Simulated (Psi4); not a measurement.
**CAM-B3LYP/def2-TZVPPD run of BrCl (SMILES ClBr)**

What is the vertical electron affinity of BrCl at CAM-B3LYP/def2-TZVPPD? 

Program for the calculation: Psi4 1.11.

**Measured values to compare with.**

NIST CCCBDB quotes, for the gas: dipole moment 0.52 D.

How close the calculation comes is told below.

**1. Starting point**

BrCl: 2 atoms, total charge 0, spin state singlet. As SMILES, `ClBr`. The bond length is the measured one.

Bond lengths: Cl1–Br2 2.136 Å.

**2. Energy and forces at CAM-B3LYP/def2-TZVPPD**

Contents of calc.dat:

```
memory 1600 mb

molecule {
  0 1
  Cl     0.000000     0.000000     0.000000
  Br     0.000000     0.000000     2.136065
  units angstrom
  symmetry c1
}

set reference rks
set puream true
set e_convergence 1e-09
set d_convergence 1e-08
set scf_type pk
set dft_radial_points 99
set dft_spherical_points 590

e, wfn = gradient('cam-b3lyp/def2-TZVPPD', return_wfn=True)
```

The run is started by

```sh
$ psi4 -i calc.dat -o calc.out -n 1
```

calc.out:

```text
[...]
  Running in c1 symmetry.
[...]
  Nuclear repulsion =  147.402087646513593
[...]
  Multiplicity = 1
[...]
  Nalpha       = 26
  Nbeta        = 26
[...]
    Number of basis functions: 108
[...]
   @RKS iter   1: -3034.21577704962647   -1.31980e+00   1.33881e-02 DIIS/ADIIS
[...]
   @RKS iter  11: -3034.48776134745731   -1.36424e-12   1.59006e-09 DIIS
[...]
    Orbital Energies [Eh]
    ---------------------
    Doubly Occupied:
       1A   -482.977868     2A   -101.640630     3A    -62.618471
       4A    -56.438225     5A    -56.432278     6A    -56.432278
       7A     -9.571553     8A     -8.819463     9A     -7.336766
      10A     -7.324209    11A     -7.324209    12A     -6.655419
      13A     -6.636874    14A     -6.636874    15A     -2.770640
      16A     -2.765475    17A     -2.765475    18A     -2.750824
      19A     -2.750824    20A     -0.983166    21A     -0.830509
      22A     -0.510386    23A     -0.458683    24A     -0.458683
      25A     -0.358572    26A     -0.358572
[...]
  @RKS Final Energy: -3034.48776134745731
   => Energetics <=
    Nuclear Repulsion Energy =            147.4020876465135927
    One-Electron Energy =               -4510.2146870959768421
    Two-Electron Energy =                1421.5077634506983486
    DFT Exchange-Correlation Energy =     -93.1829253486927342
    Empirical Dispersion Energy =           0.0000000000000000
    VV10 Nonlocal Energy =                  0.0000000000000000
    Total Energy =                      -3034.4877613474573081
[...]
 Multipole Moments:
 ------------------------------------------------------------------------------------
     Multipole            Electronic (a.u.)      Nuclear  (a.u.)        Total (a.u.)
 ------------------------------------------------------------------------------------
 L = 1.  Multiply by 2.5417464519 to convert [e a0] to [Debye]
 Dipole X            :          0.0000000            0.0000000            0.0000000
 Dipole Y            :         -0.0000000            0.0000000           -0.0000000
 Dipole Z            :          4.3618633           -4.1717849            0.1900784
 Magnitude           :                                                    0.1900784
[...]
  -Total Gradient:
     Atom            X                  Y                   Z
    ------   -----------------  -----------------  -----------------
       1        0.000000000004     0.000000000000     0.001566822737
       2       -0.000000000003    -0.000000000001    -0.001572547870
[...]
```

Run time: 33 s. Hardware: 1 thread of Intel Xeon 6975P-C (Granite Rapids), shared host; peak memory 0.72 GiB.

**3. The doublet anion**

Contents of brcl.in:

```
memory 1.6 GB

molecule system {
  -1 2
  Cl     0.000000     0.000000     0.000000
  Br     0.000000     0.000000     2.136065
  symmetry c1
  no_reorient
  no_com
}

set basis def2-TZVPPD
set reference uks
set puream true
set e_convergence 1e-09
set d_convergence 1e-08
set scf_type pk
set dft_radial_points 99
set dft_spherical_points 590
set maxiter 200

e, wfn = gradient("cam-b3lyp", return_wfn=True)
oeprop(wfn, "MULLIKEN_CHARGES", "DIPOLE", "QUADRUPOLE")
print_variables()
```

The run is started by

```sh
$ psi4 -n 1 brcl.in brcl.out
```

brcl.out:

```text
[...]
  Running in c1 symmetry.
[...]
  Nuclear repulsion =  147.402087646513593
[...]
  Multiplicity = 2
[...]
  Nalpha       = 27
  Nbeta        = 26
[...]
    Number of basis functions: 108
[...]
   @UKS iter   1: -3034.14151629455637   -1.24555e+00   1.43719e-02 ADIIS/DIIS
[...]
   @UKS iter  13: -3034.53339033143675   -2.27374e-12   3.63137e-09 DIIS
[...]
   @S^2 Observed:                7.535461647E-01
[...]
  @UKS Final Energy: -3034.53339033143675
   => Energetics <=
    Nuclear Repulsion Energy =            147.4020876465135927
    One-Electron Energy =               -4524.2763100194970320
    Two-Electron Energy =                1435.7034445362819497
    DFT Exchange-Correlation Energy =     -93.3626124947355436
    Empirical Dispersion Energy =           0.0000000000000000
    VV10 Nonlocal Energy =                  0.0000000000000000
    Total Energy =                      -3034.5333903314367490
[...]
  -Total Gradient:
     Atom            X                  Y                   Z
    ------   -----------------  -----------------  -----------------
       1       -0.000000000001     0.000000000003     0.134349105080
       2        0.000000000000    -0.000000000004    -0.134354692163
[...]
 Multipole Moments:
 ------------------------------------------------------------------------------------
     Multipole            Electronic (a.u.)      Nuclear  (a.u.)        Total (a.u.)
 ------------------------------------------------------------------------------------
 L = 1.  Multiply by 2.5417464519 to convert [e a0] to [Debye]
 Dipole X            :         -0.0000000            0.0000000           -0.0000000
 Dipole Y            :          0.0000000            0.0000000            0.0000000
 Dipole Z            :       -143.5376452          141.2802243           -2.2574209
 Magnitude           :                                                    2.2574209
 L = 2.  Multiply by 1.3450342976 to convert [e a0^2] to [Debye ang]
 Quadrupole XX       :        -27.0736715            0.0000000          -27.0736715
 Quadrupole XY       :          0.0000000            0.0000000            0.0000000
[...]
  Mulliken Charges: (a.u.)
   Center  Symbol    Alpha    Beta     Spin     Total
       1    CL     8.94691  8.53798  0.40892 -0.48489
       2    BR    18.05309 17.46202  0.59108 -0.51511
   Total alpha = 27.00000, Total beta = 26.00000, Total charge = -1.00000
  Variable Map:
  ----------------------------------------------------------------------------
  "CURRENT ENERGY"              =>   -3034.533390331437
  "CURRENT REFERENCE ENERGY"    =>   -3034.533390331437
  "DD SOLVATION ENERGY"         =>       0.000000000000
  "DFT FUNCTIONAL TOTAL ENERGY" =>   -3034.533390331437
[...]
```

It took 38 s on 1 thread of Intel Xeon 6975P-C (Granite Rapids), shared host; peak memory 0.72 GiB.

**4. What came out**

At CAM-B3LYP/def2-TZVPPD:

| quantity | value |
| --- | --- |
| singlet BrCl: total energy | -3034.48776 Eh |
| singlet BrCl: dipole moment | 0.48 D |
| singlet BrCl: HOMO energy | -9.76 eV |
| singlet BrCl: LUMO energy | -2.30 eV |
| singlet BrCl: HOMO–LUMO gap | 7.46 eV |
| singlet BrCl: largest force on an atom | 0.081 eV/Å |
| doublet anion: total energy | -3034.53339 Eh |
| doublet anion: HOMO energy (highest over α and β) | -0.25 eV |
| doublet anion: LUMO energy (lowest over α and β) | 3.87 eV |
| doublet anion: ⟨S²⟩ | 0.754 |
| doublet anion: largest force on an atom | 6.909 eV/Å |
| vertical electron affinity (to the doublet anion) | 1.242 eV |

**Reading.** At fixed nuclei the extra electron is bound by 1.24 eV (29 kcal/mol). At CAM-B3LYP/def2-TZVPPD: The measured dipole moment is 0.52 D (NIST CCCBDB); the computed value is 0.04 D (7 %) too low.
